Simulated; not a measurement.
# [9]cycloparaphenylene (C₅₄H₃₆): a spread of methods and bases, part 2 of 2

Gaussian basis; the settings change from run to run.

## 4. B3LYP5/6-31G

This run has charge +1, multiplicity 2, atoms shaken by 0.03 Å, density fitting with def2-universal-jkfit.

Input file in.yaml:

```yaml
crystal:
  periodic: [false, false, false]
  atoms:
    - {symbol: C, position_ang: [6.449165, -0.230650, 1.299224]}
    - {symbol: C, position_ang: [6.286994, -1.628503, 1.214203]}
    - {symbol: C, position_ang: [5.824915, -2.201295, 0.070309]}
    - {symbol: C, position_ang: [5.823354, -1.383469, -1.125091]}
    - {symbol: C, position_ang: [6.017306, -0.024116, -1.068817]}
    - {symbol: C, position_ang: [6.186738, 0.639197, 0.235706]}
    - {symbol: C, position_ang: [5.890554, 2.070383, 0.335567]}
    - {symbol: C, position_ang: [5.231510, 2.447530, 1.526448]}
    - {symbol: C, position_ang: [4.409616, 3.653001, 1.573210]}
    - {symbol: C, position_ang: [4.330802, 4.488087, 0.371005]}
    - {symbol: C, position_ang: [5.247945, 4.143209, -0.621707]}
    - {symbol: C, position_ang: [5.933535, 2.955996, -0.704566]}
    - {symbol: C, position_ang: [3.277173, 5.345642, 0.178813]}
    - {symbol: C, position_ang: [2.438774, 5.760388, 1.348153]}
    - {symbol: C, position_ang: [1.100520, 6.149936, 1.165750]}
    - {symbol: C, position_ang: [0.474715, 6.245427, -0.138743]}
    - {symbol: C, position_ang: [1.358318, 6.130668, -1.238026]}
    - {symbol: C, position_ang: [2.629273, 5.702479, -1.064215]}
    - {symbol: C, position_ang: [-0.981653, 6.182183, -0.316974]}
    - {symbol: C, position_ang: [-1.862761, 6.442950, 0.711471]}
    - {symbol: C, position_ang: [-3.233652, 5.894266, 0.695463]}
    - {symbol: C, position_ang: [-3.608098, 5.085863, -0.270229]}
    - {symbol: C, position_ang: [-2.784449, 4.926937, -1.464997]}
    - {symbol: C, position_ang: [-1.496975, 5.452968, -1.431301]}
    - {symbol: C, position_ang: [-4.753815, 4.024465, -0.176635]}
    - {symbol: C, position_ang: [-5.119661, 3.661661, 1.052759]}
    - {symbol: C, position_ang: [-5.810822, 2.411479, 1.268084]}
    - {symbol: C, position_ang: [-6.039029, 1.537925, 0.176387]}
    - {symbol: C, position_ang: [-5.861178, 2.129423, -1.170202]}
    - {symbol: C, position_ang: [-5.279990, 3.386615, -1.234153]}
    - {symbol: C, position_ang: [-6.206036, 0.130069, 0.328882]}
    - {symbol: C, position_ang: [-6.668730, -0.675705, -0.714961]}
    - {symbol: C, position_ang: [-6.402487, -2.064021, -0.719677]}
    - {symbol: C, position_ang: [-5.590577, -2.684039, 0.276391]}
    - {symbol: C, position_ang: [-5.353050, -1.920832, 1.430234]}
    - {symbol: C, position_ang: [-5.600152, -0.527118, 1.363981]}
    - {symbol: C, position_ang: [-4.815788, -3.916464, 0.079667]}
    - {symbol: C, position_ang: [-4.268407, -4.605899, 1.236525]}
    - {symbol: C, position_ang: [-3.142864, -5.398740, 1.088252]}
    - {symbol: C, position_ang: [-2.612193, -5.673635, -0.250081]}
    - {symbol: C, position_ang: [-3.411250, -5.238940, -1.271811]}
    - {symbol: C, position_ang: [-4.450667, -4.437035, -1.145838]}
    - {symbol: C, position_ang: [-1.167015, -6.099942, -0.334477]}
    - {symbol: C, position_ang: [-0.437785, -6.694585, 0.682971]}
    - {symbol: C, position_ang: [0.950520, -6.631991, 0.715927]}
    - {symbol: C, position_ang: [1.719157, -6.020746, -0.297348]}
    - {symbol: C, position_ang: [0.947770, -5.675047, -1.489465]}
    - {symbol: C, position_ang: [-0.481660, -5.751719, -1.573178]}
    - {symbol: C, position_ang: [3.091180, -5.449241, -0.195919]}
    - {symbol: C, position_ang: [3.422464, -4.874677, 1.094538]}
    - {symbol: C, position_ang: [4.424576, -3.994021, 1.163352]}
    - {symbol: C, position_ang: [5.190534, -3.506827, -0.028735]}
    - {symbol: C, position_ang: [4.898471, -4.267966, -1.213703]}
    - {symbol: C, position_ang: [3.875707, -5.194031, -1.274120]}
    - {symbol: H, position_ang: [6.734688, 0.198984, 2.243482]}
    - {symbol: H, position_ang: [6.426415, -2.236331, 2.108348]}
    - {symbol: H, position_ang: [5.452698, -1.789627, -2.072972]}
    - {symbol: H, position_ang: [5.795857, 0.628943, -1.997924]}
    - {symbol: H, position_ang: [5.124347, 1.777056, 2.308910]}
    - {symbol: H, position_ang: [3.752723, 3.836170, 2.373172]}
    - {symbol: H, position_ang: [5.315106, 4.790717, -1.506773]}
    - {symbol: H, position_ang: [6.626232, 2.793522, -1.601357]}
    - {symbol: H, position_ang: [2.792646, 5.578971, 2.363753]}
    - {symbol: H, position_ang: [0.417823, 6.293694, 2.045885]}
    - {symbol: H, position_ang: [0.988944, 6.292258, -2.255400]}
    - {symbol: H, position_ang: [3.295675, 5.497733, -1.982432]}
    - {symbol: H, position_ang: [-1.608862, 7.031211, 1.564109]}
    - {symbol: H, position_ang: [-3.906679, 6.083962, 1.583816]}
    - {symbol: H, position_ang: [-3.099090, 4.323575, -2.268252]}
    - {symbol: H, position_ang: [-0.812677, 5.260870, -2.283322]}
    - {symbol: H, position_ang: [-4.800167, 4.144333, 2.026555]}
    - {symbol: H, position_ang: [-6.013104, 2.057322, 2.315508]}
    - {symbol: H, position_ang: [-6.162873, 1.557327, -2.061397]}
    - {symbol: H, position_ang: [-5.091114, 3.743933, -2.345663]}
    - {symbol: H, position_ang: [-7.197476, -0.329400, -1.621623]}
    - {symbol: H, position_ang: [-6.705072, -2.704600, -1.620284]}
    - {symbol: H, position_ang: [-4.806437, -2.283391, 2.237795]}
    - {symbol: H, position_ang: [-5.275534, -0.002570, 2.268227]}
    - {symbol: H, position_ang: [-4.613932, -4.371840, 2.237270]}
    - {symbol: H, position_ang: [-2.588919, -5.772615, 1.976317]}
    - {symbol: H, position_ang: [-2.986990, -5.466191, -2.374761]}
    - {symbol: H, position_ang: [-4.892779, -3.979718, -2.064891]}
    - {symbol: H, position_ang: [-0.937034, -7.090574, 1.586250]}
    - {symbol: H, position_ang: [1.464011, -6.968962, 1.632197]}
    - {symbol: H, position_ang: [1.482249, -5.216044, -2.333075]}
    - {symbol: H, position_ang: [-0.936041, -5.256380, -2.421713]}
    - {symbol: H, position_ang: [2.822518, -5.045985, 1.954935]}
    - {symbol: H, position_ang: [4.662539, -3.417542, 2.139714]}
    - {symbol: H, position_ang: [5.473364, -4.036204, -2.089074]}
    - {symbol: H, position_ang: [3.704525, -5.692850, -2.298092]}
basis:
  gaussian: {orbitals: 6-31G, fitting: {mean_field: def2-universal-jkfit}}
total_charge: 1
magnetization: {spin_polarized: true, initial_magnetization: 1}
hamiltonian: {xc: {name: B3LYP5}}
scf: {omitted_lower_state_checks: [starts]}
output: {forces: true}
```

Launch:

```
dft run in.yaml --threads 4 --pin off --events-out ev --progress --plain --max-ram 46080MiB --backend cuda --devices 0, --max-vram 37GiB
```

The program printed, shortened:

```text
Functional definition: B3LYP5
  name "B3LYP5"
  cite "Stephens, Devlin, Chabalowski & Frisch, J. Phys. Chem. 98, 11623 (1994) doi:10.1021/j100096a001"
  cite "Becke, Phys. Rev. A 38, 3098 (1988) doi:10.1103/PhysRevA.38.3098"
  cite "Lee, Yang & Parr, Phys. Rev. B 37, 785 (1988) doi:10.1103/PhysRevB.37.785"
  cite "Vosko, Wilk & Nusair, Can. J. Phys. 58, 1200 (1980) doi:10.1139/p80-159"
[...]
4698 factors; integrals over basis functions are off by at most 4.8e-2 eV
[...]
mean field -56524.34273205 eV, -2077.2312818274 hartree, gradient 2.2e-5 eV, S^2 0.753546; 0 other end points of the search recorded, 0 dependent functions left out
[...]
reference -56524.34353012 eV, -2077.2313111556 hartree; 180, 179 occupied and 378, 379 virtual orbitals, 4698 factors
Total energy: -56524.34353012 eV, -2077.2313111556 hartree
[...]
Atom 81 at    -4.892779    -3.979718    -2.064891 Å, force     0.312916    -0.547466     0.789736 eV/Å
Atom 82 at    -0.937034    -7.090574     1.586250 Å, force     0.181878     0.179585    -0.664349 eV/Å
Atom 83 at     1.464011    -6.968962     1.632197 Å, force    -0.275619    -0.014627    -0.476839 eV/Å
Atom 84 at     1.482249    -5.216044    -2.333075 Å, force    -0.236858    -0.229008     0.323073 eV/Å
Atom 85 at    -0.936041    -5.256380    -2.421713 Å, force    -0.306367    -0.292278     0.085578 eV/Å
Atom 86 at     2.822518    -5.045985     1.954935 Å, force    -0.540505    -0.367906     0.496496 eV/Å
Atom 87 at     4.662539    -3.417542     2.139714 Å, force    -0.655336    -1.208897    -1.583403 eV/Å
Atom 88 at     5.473364    -4.036204    -2.089074 Å, force     0.164240    -0.062776    -0.529069 eV/Å
Atom 89 at     3.704525    -5.692850    -2.298092 Å, force     0.077367     0.713376     1.820226 eV/Å
Dipole moment:     0.426777     0.042996     0.065180 e Å
Checks for a lower state left out: starts
```

Run time: 34 s. Hardware: 1 × H100 (card shared with other runs) with 4 threads of AMD EPYC 7R13, shared host; peak host memory 4 GiB.

Largest force 7.211 eV/Å, ⟨S²⟩ 0.754.

## 5. All runs side by side

```tsv
level	charge	multiplicity	geometry	functions	energy (eV)	time
PBE0/cc-pVDZ	0	1	relaxed, point charge	936	-56521.023	23 s
SVWN5/6-31G	0	1	shaken	558	-56050.497	18 s
B3LYP5/6-31G	1	2	shaken	558	-56524.344	34 s
```

## 6. Outcome

This closing draws on all 2 parts.

| quantity | value |
| --- | --- |
| runs | 3 |
| quickest | SVWN5/6-31G, 18 s |
| slowest | B3LYP5/6-31G, 34 s |

What this shows: The runs differ in state or geometry as well as level, so their energies can't be set against each other. The times lie within a factor of two.
